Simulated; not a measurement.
# GeH5NSi: single points with varied inputs, part 2 of 2

Gaussian basis; the settings change from run to run. Earlier steps stand in the parts before.

## 7. CAM-B3LYP/def2-mTZVP

File in.yaml:

```yaml
crystal:
  periodic: [false, false, false]
  atoms:
    - {symbol: N, position_ang: [-0.704891, -0.212958, -0.657428]}
    - {symbol: Si, position_ang: [-0.039713, 1.178027, 0.063311]}
    - {symbol: Ge, position_ang: [0.613301, -0.990262, 0.424821]}
    - {symbol: H, position_ang: [-1.415002, -0.503651, -1.305236]}
    - {symbol: H, position_ang: [0.733106, 2.129966, -0.780140]}
    - {symbol: H, position_ang: [-0.859305, 1.951612, 1.035277]}
    - {symbol: H, position_ang: [1.716621, -1.712446, -0.368175]}
    - {symbol: H, position_ang: [0.047982, -1.897287, 1.531869]}
basis:
  gaussian: {orbitals: def2-mTZVP}
hamiltonian: {xc: {name: CAM-B3LYP}}
output: {forces: true}
```

On the command line:

```console
$ dft run in.yaml --threads 2 --pin off --events-out ev --progress --plain --max-ram 4352MiB
```

The program printed (excerpt; [...] marks lines left out):

```text
Functional definition: CAM-B3LYP
  name "CAM-B3LYP"
  cite "Yanai, Tew & Handy, Chem. Phys. Lett. 393, 51 (2004) doi:10.1016/j.cplett.2004.06.011"
  cite "Iikura, Tsuneda, Yanai & Hirao, J. Chem. Phys. 115, 3540 (2001) doi:10.1063/1.1383587"
  cite "Becke, Phys. Rev. A 38, 3098 (1988) doi:10.1103/PhysRevA.38.3098"
  cite "Lee, Yang & Parr, Phys. Rev. B 37, 785 (1988) doi:10.1103/PhysRevB.37.785"
  cite "Vosko, Wilk & Nusair, Can. J. Phys. 58, 1200 (1980) doi:10.1139/p80-159"
[...]
  # Exact exchange under (alpha + beta erf(omega r))/r, Becke's under what is left of 1/r.
[...]
857 factors; integrals over basis functions are off by at most 1.0e-3 eV
309 factors; integrals over basis functions are off by at most 7.9e-6 eV
[...]
mean field -65969.61940254 eV, -2424.3387972292 hartree, gradient 2.3e-5 eV, S^2 0.000000; 0 other end points of the search recorded, 0 dependent functions left out
[...]
reference -65969.61952502 eV, -2424.3388017303 hartree; 29, 29 occupied and 63, 63 virtual orbitals, 857 factors
Total energy: -65969.61952502 eV, -2424.3388017303 hartree
Atom 0 at    -0.704891    -0.212958    -0.657428 Å, force     0.051772    -0.046438     0.041360 eV/Å
Atom 1 at    -0.039713     1.178027     0.063311 Å, force    -0.012138     0.261052     0.014417 eV/Å
Atom 2 at     0.613301    -0.990262     0.424821 Å, force     0.027505    -0.136474     0.010661 eV/Å
Atom 3 at    -1.415002    -0.503651    -1.305236 Å, force    -0.094823    -0.026550    -0.085811 eV/Å
Atom 4 at     0.733106     2.129966    -0.780140 Å, force    -0.067354    -0.074886     0.099741 eV/Å
Atom 5 at    -0.859305     1.951612     1.035277 Å, force     0.095735    -0.056454    -0.087245 eV/Å
Atom 6 at     1.716621    -1.712446    -0.368175 Å, force    -0.042661     0.034960     0.051322 eV/Å
Atom 7 at     0.047982    -1.897287     1.531869 Å, force     0.041963     0.044790    -0.044445 eV/Å
Dipole moment:    -0.043470    -0.019281    -0.038401 e Å
```

It took 2.7 s on 2 threads of Arm Neoverse V1, shared host.

Largest force 0.262 eV/Å, dipole 0.29 D.

## 8. wB97M-V/cc-pVTZ-DK

Changes to in.yaml since step 7:

```diff
@@ -12,4 +12,4 @@
 basis:
-  gaussian: {orbitals: def2-mTZVP}
-hamiltonian: {xc: {name: CAM-B3LYP}}
+  gaussian: {orbitals: cc-pVTZ-DK}
+hamiltonian: {xc: {name: wB97M-V}}
 output: {forces: true}
```

The command is unchanged.

The program printed (excerpt; [...] marks lines left out):

```text
Functional definition: wB97M-V
  name "wB97M-V"
  cite "Mardirossian & Head-Gordon, J. Chem. Phys. 144, 214110 (2016) doi:10.1063/1.4952647"
  cite "Becke, J. Chem. Phys. 107, 8554 (1997) doi:10.1063/1.475007"
  cite "Vydrov & Van Voorhis, J. Chem. Phys. 133, 244103 (2010) doi:10.1063/1.3521275"
  # Of w^i u^j: cxij and so on, Table III.
[...]
  gx(w, u) = 1 - cx + cx01*u + cx10*w
  gss(w, u) = css00 + css04*u^4 + css10*w + css20*w^2 + css43*w^4*u^3
  gos(w, u) = cos00 + cos10*w + (cos20 + cos21*u)*w^2 + (cos60 + cos61*u)*w^6
[...]
      + integral(e_c_pw_mod_opposite_spin*gos(b97_w_opposite, b97_u_opposite)) + vv10(b, c)
1166 factors; their error is unknown
255 factors; integrals over basis functions are off by at most 9.2e-6 eV
[...]
mean field -66571.89399611 eV, -2446.4719803068 hartree, gradient 6.3e-5 eV, S^2 0.000000; 0 other end points of the search recorded, 0 dependent functions left out
[...]
reference -66571.89404705 eV, -2446.4719821788 hartree; 29, 29 occupied and 148, 148 virtual orbitals, 1166 factors
Total energy: -66571.89404705 eV, -2446.4719821788 hartree
Relativity: scalar
Atom 0 at    -0.704891    -0.212958    -0.657428 Å, force    -0.102480    -0.166532    -0.105890 eV/Å
Atom 1 at    -0.039713     1.178027     0.063311 Å, force     0.049624     0.183011     0.061428 eV/Å
Atom 2 at     0.613301    -0.990262     0.424821 Å, force     0.105868    -0.137709     0.079628 eV/Å
Atom 3 at    -1.415002    -0.503651    -1.305236 Å, force     0.031664     0.015326     0.028916 eV/Å
Atom 4 at     0.733106     2.129966    -0.780140 Å, force    -0.055984    -0.081451     0.089551 eV/Å
Atom 5 at    -0.859305     1.951612     1.035277 Å, force     0.088030    -0.065169    -0.075466 eV/Å
Atom 6 at     1.716621    -1.712446    -0.368175 Å, force    -0.201375     0.110210     0.123408 eV/Å
Atom 7 at     0.047982    -1.897287     1.531869 Å, force     0.084654     0.142315    -0.201575 eV/Å
Dipole moment:    -0.068758    -0.024041    -0.061380 e Å
```

It took 15 s on 2 threads of Arm Neoverse V1, shared host; peak memory 0.55 GiB.

Largest force 0.261 eV/Å, dipole 0.46 D.

## 9. BHLYP/def2-SVPD

This run has atoms shaken by 0.08 Å, density fitting with def2-universal-jkfit, D3(BJ) dispersion, high accuracy.

File in.yaml:

```yaml
crystal:
  periodic: [false, false, false]
  atoms:
    - {symbol: N, position_ang: [-0.852010, -0.097661, -0.489439]}
    - {symbol: Si, position_ang: [-0.115652, 1.133548, 0.185169]}
    - {symbol: Ge, position_ang: [0.671485, -1.005548, 0.415340]}
    - {symbol: H, position_ang: [-1.379412, -0.378477, -1.260217]}
    - {symbol: H, position_ang: [0.690923, 2.228869, -0.991708]}
    - {symbol: H, position_ang: [-0.897229, 2.006456, 1.152964]}
    - {symbol: H, position_ang: [1.659394, -1.841372, -0.378724]}
    - {symbol: H, position_ang: [0.073652, -1.804264, 1.501682]}
basis:
  gaussian: {orbitals: def2-SVPD, fitting: {mean_field: def2-universal-jkfit}}
hamiltonian: {xc: {name: BHLYP}, dispersion: d3bj}
accuracy: high
```

The command is unchanged.

The program printed:

```text
Functional definition: BHLYP
  name "BHLYP"
  cite "Becke, J. Chem. Phys. 98, 1372 (1993) doi:10.1063/1.464304"
  cite "Becke, Phys. Rev. A 38, 3098 (1988) doi:10.1103/PhysRevA.38.3098"
  cite "Lee, Yang & Parr, Phys. Rev. B 37, 785 (1988) doi:10.1103/PhysRevB.37.785"
  parameter a = 0.5
  exchange = (1 - a)*b88_x + a*exact_x
  correlation = lyp_c
561 factors; integrals over basis functions are off by at most 4.6e-1 eV
mean field evaluation 1: about -65947.9962 eV, gradient 5.1e1 eV
mean field evaluation 2: about -65941.1138 eV, gradient 7.2e1 eV
mean field evaluation 4: about -65953.3051 eV, gradient 9.1e-1 eV
mean field evaluation 8: about -65953.3081 eV, gradient 1.9e-2 eV
mean field evaluation 16: about -65953.3081 eV, gradient 3.0e-6 eV
mean field -65953.30811542 eV, -2423.7393684839 hartree, gradient 2.2e-8 eV, S^2 0.000000; 0 other end points of the search recorded, 0 dependent functions left out
reference -65953.30814670 eV, -2423.7393696333 hartree; 29, 29 occupied and 93, 93 virtual orbitals, 561 factors
Total energy: -65953.57624355 eV, -2423.7492220107 hartree
```

Run time: 4.8 s. Hardware: 2 threads of Arm Neoverse V1, shared host.

## 10. PBE/def2-mTZVPP

This run has coordinates scaled by 1.05, D3(BJ) dispersion.

File in.yaml:

```yaml
crystal:
  periodic: [false, false, false]
  atoms:
    - {symbol: N, position_ang: [-0.740136, -0.223606, -0.690299]}
    - {symbol: Si, position_ang: [-0.041699, 1.236929, 0.066477]}
    - {symbol: Ge, position_ang: [0.643966, -1.039775, 0.446062]}
    - {symbol: H, position_ang: [-1.485752, -0.528834, -1.370498]}
    - {symbol: H, position_ang: [0.769761, 2.236464, -0.819147]}
    - {symbol: H, position_ang: [-0.902270, 2.049192, 1.087041]}
    - {symbol: H, position_ang: [1.802452, -1.798069, -0.386584]}
    - {symbol: H, position_ang: [0.050382, -1.992151, 1.608463]}
basis:
  gaussian: {orbitals: def2-mTZVPP}
hamiltonian: {xc: {name: PBE}, dispersion: d3bj}
output: {forces: true}
```

Launched as before.

The program printed (excerpt; [...] marks lines left out):

```text
Functional definition: PBE
  name "PBE"
  cite "Perdew, Burke & Ernzerhof, Phys. Rev. Lett. 77, 3865 (1996) doi:10.1103/PhysRevLett.77.3865"
  parent pbe
[...]
1031 factors; their error is unknown
[...]
mean field -65952.33866648 eV, -2423.7037418923 hartree, gradient 3.3e-5 eV, S^2 0.000000; 0 other end points of the search recorded, 0 dependent functions left out
[...]
reference -65952.33870477 eV, -2423.7037432995 hartree; 29, 29 occupied and 83, 83 virtual orbitals, 1031 factors
Total energy: -65952.49092259 eV, -2423.7093372012 hartree
Atom 0 at    -0.740136    -0.223606    -0.690299 Å, force     0.219400     0.208325     0.215910 eV/Å
Atom 1 at    -0.041699     1.236929     0.066477 Å, force    -0.382690    -0.816644    -0.414198 eV/Å
Atom 2 at     0.643966    -1.039775     0.446062 Å, force    -0.588131     0.270796    -0.488663 eV/Å
Atom 3 at    -1.485752    -0.528834    -1.370498 Å, force     1.085179     0.513878     0.998580 eV/Å
Atom 4 at     0.769761     2.236464    -0.819147 Å, force    -0.493283    -0.590017     0.519695 eV/Å
Atom 5 at    -0.902270     2.049192     1.087041 Å, force     0.503009    -0.478063    -0.616030 eV/Å
Atom 6 at     1.802452    -1.798069    -0.386584 Å, force    -0.656584     0.391976     0.443853 eV/Å
Atom 7 at     0.050382    -1.992151     1.608463 Å, force     0.313100     0.499749    -0.659147 eV/Å
Dipole moment:    -0.031160    -0.031690    -0.029188 e Å
```

Run time: 1.8 s. Hardware: 2 threads of Arm Neoverse V1, shared host.

Largest force 1.562 eV/Å, dipole 0.26 D.

## 11. The runs in one table

```tsv
level	charge	multiplicity	geometry	functions	energy (eV)	time
wB97M-V/pcseg-2	0	1	relaxed	177	-65963.883	12 s
revPBE/def2-mTZVP	1	2	relaxed	92	-65951.707	7.5 s
PBEsol/aug-pcseg-2	0	1	relaxed	270	-65893.235	7 s
rPW86-PBE/def2-TZVPD	1	2	relaxed	179	-65986.178	49 s
r2SCAN0/aug-cc-pVDZ	-1	2	relaxed	131	-65962.659	73 s
CAM-B3LYP/def2-mTZVP	0	1	relaxed	92	-65969.620	2.7 s
wB97M-V/cc-pVTZ-DK	0	1	relaxed	177	-66571.894	15 s
BHLYP/def2-SVPD	0	1	shaken	122	-65953.576	4.8 s
PBE/def2-mTZVPP	0	1	scaled	112	-65952.491	1.8 s
```

## 12. Results

The summary covers parts 1 to 2.

| quantity | value |
| --- | --- |
| runs | 9 |
| quickest | PBE/def2-mTZVPP, 1.8 s |
| slowest | r2SCAN0/aug-cc-pVDZ, 73 s |
| spread of total energies, same state and geometry | 678.7 eV |
| dipole, same state and geometry | 0.29 to 0.56 D |

**Reading.** r2SCAN0/aug-cc-pVDZ took 41 times as long as PBE/def2-mTZVPP. The jobs differ in tasks and options as well as level. The totals spread over 679 eV; they can't be compared across methods or bases. Some of these runs are scalar-relativistic and others not, which shifts the totals of all-electron atoms past neon by eV; core potentials, where a basis has them, take the core out of the total altogether. At the PBE0-D4/def2-TZVP geometry and in the same state, runs without warnings or point charges leave forces up to 0.49 eV/Å (PBEsol/aug-pcseg-2), against 1.6 eV/Å where the atoms were moved.
